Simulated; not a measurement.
# GeNH2 (quartet): one geometry, many settings at distance Ge1–N2 = 5.345 Å

What do other methods and options give for GeNH2 (quartet) at this geometry, and how long do they take?

Method: the settings change from run to run; program: unnamed code, Gaussian basis.

26 further runs of the same task are left out: 20 that didn't finish, 6 set aside as unsound or not needed.

## 1. What is computed

The geometry derives from a PBE0/def2-TZVP stationary point (not a proven minimum). One bond is set to the value named and the two fragments are kept rigid. No spin-orbit coupling is included. The filled d shell of Ge may be among the frozen orbitals whatever the setting's name suggests; the logs give the count.

4 atoms, charge 0, spin multiplicity 4.

Atoms are counted from 1 here; the program's logs count them from 0.

Bond lengths: Ge1–H3 1.555 Å, Ge1–H4 1.555 Å. Angles: H3–Ge1–H4 108.1°.

## 2. MP2 on UHF/STO-3G

Input file in.yaml:

```yaml
crystal:
  periodic: [false, false, false]
  atoms:
    - {symbol: Ge, position_ang: [-0.064130, 0.000000, 0.832214]}
    - {symbol: N, position_ang: [0.229987, 0.000002, -4.504688]}
    - {symbol: H, position_ang: [0.712862, -1.258240, 1.311490]}
    - {symbol: H, position_ang: [0.712861, 1.258240, 1.311491]}
basis:
  gaussian: {orbitals: STO-3G}
magnetization: {spin_polarized: true, initial_magnetization: 3}
correlation: {method: mp2, electrons: all}
scf: {lower_state_search: off}
```

Command:

```console
$ dft run in.yaml --threads 1 --pin off --events-out ev --progress --plain --max-ram 2393MiB
```

What it wrote:

```text
Functional definition: HF
  name "HF"
  cite "Fock, Z. Phys. 61, 126 (1930) doi:10.1007/BF01340294"
  parent pbe
  exchange = exact_x
  correlation = 0
these checks for a lower state are left out or cut short: stability, starts, cluster_reference, orbital_swaps, neighbouring_geometries, increment
257 factors; integrals over basis functions are off by at most 3.1e-5 eV
mean field evaluation 1: about -57321.6064 eV, gradient 3.1e0 eV
mean field evaluation 2: about -57321.6058 eV, gradient 3.1e0 eV
mean field evaluation 4: about -57321.7529 eV, gradient 2.3e-1 eV
mean field evaluation 8: about -57321.7545 eV, gradient 5.3e-3 eV
mean field evaluation 16: about -57321.8913 eV, gradient 4.1e-3 eV
mean field -57321.89135308 eV, -2106.5406530523 hartree, gradient 1.2e-6 eV, S^2 4.179549; 0 other end points of the search recorded, 0 dependent functions left out
reference -57321.89135308 eV, -2106.5406530523 hartree; 22, 19 occupied and 3, 6 virtual orbitals, 257 factors
second order -0.74352883 eV of doubles, -0.00000000 eV of singles
Total energy: -57322.63488192 eV, -2106.5679772330 hartree
Checks for a lower state left out: stability, starts, cluster_reference, orbital_swaps, neighbouring_geometries, increment
```

It took 0.19 s on 1 thread of Arm Neoverse V1, shared host.

From the report: ⟨S²⟩ of the determinant 4.180 (pure quartet: 3.75).

## 3. HF/cc-pVDZ

in.yaml, as its differences from that of step 2:

```diff
@@ -8,5 +8,5 @@
 basis:
-  gaussian: {orbitals: STO-3G}
+  gaussian: {orbitals: cc-pVDZ}
 magnetization: {spin_polarized: true, initial_magnetization: 3}
-correlation: {method: mp2, electrons: all}
-scf: {lower_state_search: off}
+hamiltonian: {xc: hf}
+output: {forces: true, orbitals: {seedname: orbitals}}
```

The command is unchanged.

What it wrote, cut to the lines that bear on the results:

```text
Functional definition: HF
  name "HF"
  cite "Fock, Z. Phys. 61, 126 (1930) doi:10.1007/BF01340294"
  parent pbe
[...]
549 factors; integrals over basis functions are off by at most 1.1e-3 eV
[...]
mean field -57982.92625158 eV, -2130.8332375067 hartree, gradient 5.9e-5 eV, S^2 4.211365; 0 other end points of the search recorded, 0 dependent functions left out
[...]
reference -57982.92625158 eV, -2130.8332375067 hartree; 22, 19 occupied and 29, 32 virtual orbitals, 549 factors
Total energy: -57982.92625158 eV, -2130.8332375067 hartree
Atom 0 at    -0.064130     0.000000     0.832214 Å, force    -0.898137    -0.000000    -0.555689 eV/Å
Atom 1 at     0.229987     0.000002    -4.504688 Å, force    -0.000084    -0.000000     0.001700 eV/Å
Atom 2 at     0.712862    -1.258240     1.311490 Å, force     0.449110     0.100076     0.276995 eV/Å
Atom 3 at     0.712861     1.258240     1.311491 Å, force     0.449110    -0.100076     0.276995 eV/Å
Dipole moment:     0.048828     0.000000     0.030186 e Å
```

Wall time 1.1 s (1 thread of Arm Neoverse V1, shared host).

From the report: ⟨S²⟩ of the determinant 4.211 (pure quartet: 3.75).

## 4. BCCD(T) on ROHF/STO-3G

in.yaml, as its differences from that of step 3:

```diff
@@ -8,5 +8,5 @@
 basis:
-  gaussian: {orbitals: cc-pVDZ}
-magnetization: {spin_polarized: true, initial_magnetization: 3}
-hamiltonian: {xc: hf}
-output: {forces: true, orbitals: {seedname: orbitals}}
+  gaussian: {orbitals: STO-3G}
+magnetization: {spin_polarized: false, initial_magnetization: 3}
+correlation: {method: bccd_t, electrons: valence}
+scf: {lower_state_search: light}
```

Launched as before.

What it wrote, cut to the lines that bear on the results:

```text
Functional definition: HF
  name "HF"
  cite "Fock, Z. Phys. 61, 126 (1930) doi:10.1007/BF01340294"
  parent pbe
[...]
257 factors; integrals over basis functions are off by at most 3.1e-5 eV
[...]
mean field -57321.75453795 eV, -2106.5356251889 hartree, gradient 2.8e-6 eV, S^2 3.750000; 1 other end points of the search recorded, 0 dependent functions left out
[...]
10 core orbitals not correlated: weight in the atoms' cores, before any rotation towards them, 1.000 or more for the frozen orbitals, at most 0.000 for the correlated occupied ones
reference -57321.75453795 eV, -2106.5356251889 hartree; 12, 9 occupied and 3, 6 virtual orbitals, 257 factors
second order -0.87277417 eV of doubles, -0.00000003 eV of singles
cycle   1  -1.17346041 eV  change   -3.0e-1 eV  update   5.8e-2
[...]
cycle   9  -1.38549094 eV  change    1.8e-5 eV  update   1.3e-5
perturbative correction -0.00477452 eV, -0.0001754606 hartree
Total energy: -57323.14480342 eV, -2106.5867165025 hartree
```

It took 1.1 s on 1 thread of Arm Neoverse V1, shared host.

From the report: correlation -1.3903 eV; largest double amplitude 0.14.

## 5. MP2 on ROHF/cc-pVDZ

in.yaml, as its differences from that of step 4:

```diff
@@ -8,5 +8,6 @@
 basis:
-  gaussian: {orbitals: STO-3G}
+  gaussian: {orbitals: cc-pVDZ, point_charges: [{charge: 1.00, position_ang: [5.571, -0.671, -0.279]}]}
 magnetization: {spin_polarized: false, initial_magnetization: 3}
-correlation: {method: bccd_t, electrons: valence}
-scf: {lower_state_search: light}
+correlation: {method: mp2, electrons: outside_noble_gas}
+accuracy: high
+scf: {lower_state_search: full}
```

Launched as before.

What it wrote, cut to the lines that bear on the results:

```text
Functional definition: HF
  name "HF"
  cite "Fock, Z. Phys. 61, 126 (1930) doi:10.1007/BF01340294"
  parent pbe
[...]
964 factors; integrals over basis functions are off by at most 4.4e-9 eV
[...]
mean field -57982.69974200 eV, -2130.8249134332 hartree, gradient 5.6e-9 eV, S^2 3.750000; 5 other end points of the search recorded, 0 dependent functions left out
[...]
15 core orbitals not correlated: weight in the atoms' cores, before any rotation towards them, 0.999 or more for the frozen orbitals, at most 0.000 for the correlated occupied ones
reference -57982.69974200 eV, -2130.8249134332 hartree; 7, 4 occupied and 29, 32 virtual orbitals, 964 factors
second order -4.20227873 eV of doubles, -0.04691503 eV of singles
Total energy: -57986.94893576 eV, -2130.9810684236 hartree
```

It took 7.5 s on 1 thread of Arm Neoverse V1, shared host.

## 6. NEVPT2(5,5)/cc-pVDZ

Input file in.yaml:

```yaml
crystal:
  periodic: [false, false, false]
  atoms:
    - {symbol: Ge, position_ang: [-0.064130, 0.000000, 0.832214]}
    - {symbol: N, position_ang: [0.229987, 0.000002, -4.504688]}
    - {symbol: H, position_ang: [0.712862, -1.258240, 1.311490]}
    - {symbol: H, position_ang: [0.712861, 1.258240, 1.311491]}
basis:
  gaussian: {orbitals: cc-pVDZ}
magnetization: {spin_polarized: false, initial_magnetization: 3}
correlation: {method: sc_nevpt2, electrons: outside_noble_gas, active_space: {window: {electrons: 5, orbitals: 5}}}
accuracy: high
```

Same command.

What it wrote, cut to the lines that bear on the results:

```text
Functional definition: HF
  name "HF"
  cite "Fock, Z. Phys. 61, 126 (1930) doi:10.1007/BF01340294"
  parent pbe
[...]
964 factors; integrals over basis functions are off by at most 4.4e-9 eV
[...]
mean field -57982.72852233 eV, -2130.8259710905 hartree, gradient 1.2e-8 eV, S^2 3.750000; 2 other end points of the search recorded, 0 dependent functions left out
reference -57982.72852233 eV, -2130.8259710905 hartree; 22, 19 occupied and 29, 32 virtual orbitals, 964 factors
state -57983.21025340 eV, -2130.8436743809 hartree
state -57983.21025340 eV, -2130.8436743809 hartree; corrected -57987.07849823 eV, -2130.9858297566 hartree
state -57983.12263744 eV, -2130.8404545538 hartree
state -57983.12263744 eV, -2130.8404545538 hartree; corrected -57987.01546509 eV, -2130.9835133314 hartree
state -57983.21025340 eV, -2130.8436743809 hartree; corrected -57987.07849823 eV, -2130.9858297566 hartree
Total energy: -57987.07849823 eV, -2130.9858297566 hartree
```

Run time: 12 s. Hardware: 1 thread of Arm Neoverse V1, shared host.

From the report: 17 determinants; active occupations 1.92, 1.00, 1.00, 1.00, 0.08.

## 7. BCCD on UHF/6-31G

Input file in.yaml:

```yaml
crystal:
  periodic: [false, false, false]
  atoms:
    - {symbol: Ge, position_ang: [-0.064130, 0.000000, 0.832214]}
    - {symbol: N, position_ang: [0.229987, 0.000002, -4.504688]}
    - {symbol: H, position_ang: [0.712862, -1.258240, 1.311490]}
    - {symbol: H, position_ang: [0.712861, 1.258240, 1.311491]}
basis:
  gaussian: {orbitals: 6-31G}
magnetization: {spin_polarized: true, initial_magnetization: 3}
correlation: {method: bccd, electrons: outside_noble_gas, diis_vectors: 12}
output: {forces: true}
```

Same command.

What it wrote, cut to the lines that bear on the results:

```text
Functional definition: HF
  name "HF"
  cite "Fock, Z. Phys. 61, 126 (1930) doi:10.1007/BF01340294"
  parent pbe
[...]
446 factors; integrals over basis functions are off by at most 5.1e-4 eV
[...]
mean field -57974.05930146 eV, -2130.5073830999 hartree, gradient 3.3e-6 eV, S^2 4.136227; 23 other end points of the search recorded, 0 dependent functions left out
determinant -57974.05930146 eV, -2130.5073830999 hartree, with singles and doubles -57976.58338214 eV, -2130.6001413540 hartree
determinant -57974.05889884 eV, -2130.5073683039 hartree, with singles and doubles -57976.58333336 eV, -2130.6001395612 hartree
determinant -57972.97712986 eV, -2130.4676140271 hartree, with singles and doubles -57975.70859119 eV, -2130.5679933796 hartree
determinant -57972.97636798 eV, -2130.4675860284 hartree, with singles and doubles -57975.70792462 eV, -2130.5679688834 hartree
[...]
15 core orbitals not correlated: weight in the atoms' cores, before any rotation towards them, 0.998 or more for the frozen orbitals, at most 0.001 for the correlated occupied ones
reference -57974.05930146 eV, -2130.5073830999 hartree; 7, 4 occupied and 20, 23 virtual orbitals, 446 factors
second order -1.82718399 eV of doubles, -0.00000000 eV of singles
cycle   1  -2.63489938 eV  change   -5.7e-2 eV  update   2.8e-2
[...]
cycle  15  -2.58024821 eV  change   -6.3e-7 eV  update   6.1e-7
[...]
Total energy: -57976.63954967 eV, -2130.6022054728 hartree
Atom 0 at    -0.064130     0.000000     0.832214 Å, force    -1.954633    -0.000000    -1.208708 eV/Å
Atom 1 at     0.229987     0.000002    -4.504688 Å, force    -0.000073    -0.000000     0.003984 eV/Å
Atom 2 at     0.712862    -1.258240     1.311490 Å, force     0.977353    -0.393474     0.602362 eV/Å
Atom 3 at     0.712861     1.258240     1.311491 Å, force     0.977352     0.393474     0.602362 eV/Å
Dipole moment:     0.173630     0.000000     0.106562 e Å
```

Run time: 16 s. Hardware: 1 thread of Arm Neoverse V1, shared host.

From the report: ⟨S²⟩ of the determinant 4.136 (pure quartet: 3.75); correlation -2.5802 eV; largest double amplitude 0.10.

## 8. MP2 on UHF/cc-pVDZ

in.yaml, as its differences from that of step 7:

```diff
@@ -8,5 +8,6 @@
 basis:
-  gaussian: {orbitals: 6-31G}
+  gaussian: {orbitals: cc-pVDZ}
 magnetization: {spin_polarized: true, initial_magnetization: 3}
-correlation: {method: bccd, electrons: outside_noble_gas, diis_vectors: 12}
+correlation: {method: mp2, electrons: outside_noble_gas}
+accuracy: high
 output: {forces: true}
```

Launched as before.

What it wrote, cut to the lines that bear on the results:

```text
Functional definition: HF
  name "HF"
  cite "Fock, Z. Phys. 61, 126 (1930) doi:10.1007/BF01340294"
  parent pbe
[...]
964 factors; integrals over basis functions are off by at most 4.4e-9 eV
[...]
mean field -57982.92631750 eV, -2130.8332399291 hartree, gradient 2.2e-8 eV, S^2 4.211362; 0 other end points of the search recorded, 0 dependent functions left out
15 core orbitals not correlated: weight in the atoms' cores, before any rotation towards them, 0.999 or more for the frozen orbitals, at most 0.000 for the correlated occupied ones
reference -57982.92631750 eV, -2130.8332399291 hartree; 7, 4 occupied and 29, 32 virtual orbitals, 964 factors
second order -3.95807970 eV of doubles, -0.00000000 eV of singles
[...]
Total energy: -57986.88439720 eV, -2130.9786966751 hartree
Atom 0 at    -0.064130     0.000000     0.832214 Å, force    -1.311138    -0.000000    -0.812255 eV/Å
Atom 1 at     0.229987     0.000002    -4.504688 Å, force    -0.000187    -0.000000     0.003371 eV/Å
Atom 2 at     0.712862    -1.258240     1.311490 Å, force     0.655662     0.051277     0.404442 eV/Å
Atom 3 at     0.712861     1.258240     1.311491 Å, force     0.655662    -0.051277     0.404442 eV/Å
Dipole moment:     0.083790     0.000000     0.051796 e Å
```

It took 3.6 s on 1 thread of Arm Neoverse V1, shared host.

From the report: ⟨S²⟩ of the determinant 4.211 (pure quartet: 3.75).

## 9. CCSD(T) on ROHF/cc-pVDZ

in.yaml, as its differences from that of step 8:

```diff
@@ -9,5 +9,4 @@
   gaussian: {orbitals: cc-pVDZ}
-magnetization: {spin_polarized: true, initial_magnetization: 3}
-correlation: {method: mp2, electrons: outside_noble_gas}
+magnetization: {spin_polarized: false, initial_magnetization: 3}
+correlation: {method: ccsd_t, electrons: outside_noble_gas}
 accuracy: high
-output: {forces: true}
```

Same command.

What it wrote, cut to the lines that bear on the results:

```text
Functional definition: HF
  name "HF"
  cite "Fock, Z. Phys. 61, 126 (1930) doi:10.1007/BF01340294"
  parent pbe
[...]
964 factors; integrals over basis functions are off by at most 4.4e-9 eV
[...]
mean field -57982.72852233 eV, -2130.8259710905 hartree, gradient 7.6e-8 eV, S^2 3.750000; 1 other end points of the search recorded, 0 dependent functions left out
[...]
determinant -57982.72852233 eV, -2130.8259710905 hartree, with singles and doubles -57988.13309939 eV, -2131.0245856341 hartree
determinant -57978.56065395 eV, -2130.6728047526 hartree, with singles and doubles -57984.16653185 eV, -2130.8788169658 hartree
15 core orbitals not correlated: weight in the atoms' cores, before any rotation towards them, 0.999 or more for the frozen orbitals, at most 0.000 for the correlated occupied ones
reference -57982.72852233 eV, -2130.8259710905 hartree; 7, 4 occupied and 29, 32 virtual orbitals, 964 factors
second order -4.19848118 eV of doubles, -0.04693343 eV of singles
cycle   1  -5.40468781 eV  change   -1.1e-4 eV  update   3.9e-4
[...]
cycle  28  -5.40477248 eV  change   5.7e-10 eV  update   1.1e-9
perturbative correction -0.07088149 eV, -0.0026048467 hartree
Total energy: -57988.20417630 eV, -2131.0271976625 hartree
```

Wall time 11 s (1 thread of Arm Neoverse V1, shared host).

From the report: correlation -5.4757 eV; T1 0.012; largest double amplitude 0.11.

## 10. NEVPT2(5,5)/cc-pVDZ

in.yaml, as its differences from that of step 9:

```diff
@@ -10,3 +10,3 @@
 magnetization: {spin_polarized: false, initial_magnetization: 3}
-correlation: {method: ccsd_t, electrons: outside_noble_gas}
+correlation: {method: sc_nevpt2, electrons: valence, active_space: {window: {electrons: 5, orbitals: 5}}}
 accuracy: high
```

The command is unchanged.

What it wrote, cut to the lines that bear on the results:

```text
Functional definition: HF
  name "HF"
  cite "Fock, Z. Phys. 61, 126 (1930) doi:10.1007/BF01340294"
  parent pbe
[...]
964 factors; integrals over basis functions are off by at most 4.4e-9 eV
[...]
mean field -57982.72852233 eV, -2130.8259710905 hartree, gradient 1.2e-8 eV, S^2 3.750000; 2 other end points of the search recorded, 0 dependent functions left out
reference -57982.72852233 eV, -2130.8259710905 hartree; 22, 19 occupied and 29, 32 virtual orbitals, 964 factors
state -57983.21025340 eV, -2130.8436743809 hartree
state -57983.21025340 eV, -2130.8436743809 hartree; corrected -57987.56095225 eV, -2131.0035596146 hartree
state -57983.12263744 eV, -2130.8404545538 hartree
state -57983.12263744 eV, -2130.8404545538 hartree; corrected -57987.49517517 eV, -2131.0011423514 hartree
state -57983.21025340 eV, -2130.8436743809 hartree; corrected -57987.56095225 eV, -2131.0035596146 hartree
Total energy: -57987.56095225 eV, -2131.0035596146 hartree
```

It took 13 s on 1 thread of Arm Neoverse V1, shared host.

From the report: 17 determinants; active occupations 1.92, 1.00, 1.00, 1.00, 0.08.

## 11. All runs side by side

Where basis and cores are those of an earlier UCCSDT(Q)/cc-pVDZ run (-57988.2268 eV), and the state is the same kind, the miss against it is given.

```csv
level,correlated,functions,energy (eV),from UCCSDT(Q) (meV),time
MP2 on UHF/STO-3G,all,25,-57322.6349,,0.19 s
HF/cc-pVDZ,,51,-57982.9263,5300.6,1.1 s
BCCD(T) on ROHF/STO-3G,valence,25,-57323.1448,,1.1 s
MP2 on ROHF/cc-pVDZ (beside a point charge),outside noble gas,51,-57986.9489,,7.5 s
"NEVPT2(5,5)/cc-pVDZ",outside noble gas,51,-57987.0785,1148.3,12 s
BCCD on UHF/6-31G,outside noble gas,42,-57976.6395,,16 s
MP2 on UHF/cc-pVDZ,outside noble gas,51,-57986.8844,1342.4,3.6 s
CCSD(T) on ROHF/cc-pVDZ,outside noble gas,51,-57988.2042,22.7,11 s
"NEVPT2(5,5)/cc-pVDZ",valence,51,-57987.5610,,13 s
```

## 12. Results

| quantity | value |
| --- | --- |
| runs | 9 |
| quickest | MP2 on UHF/STO-3G, 0.19 s |
| slowest | BCCD on UHF/6-31G, 16 s |

Total energies in different bases, with other cores or another treatment of relativity can't be set against each other. BCCD on UHF/6-31G took 82 times as long as MP2 on UHF/STO-3G; the jobs differ in more than the method. Among the correlated runs with a miss given, it spans +23 to +1342 meV. Hartree-Fock, CASSCF and CASCI lack dynamic correlation by design.
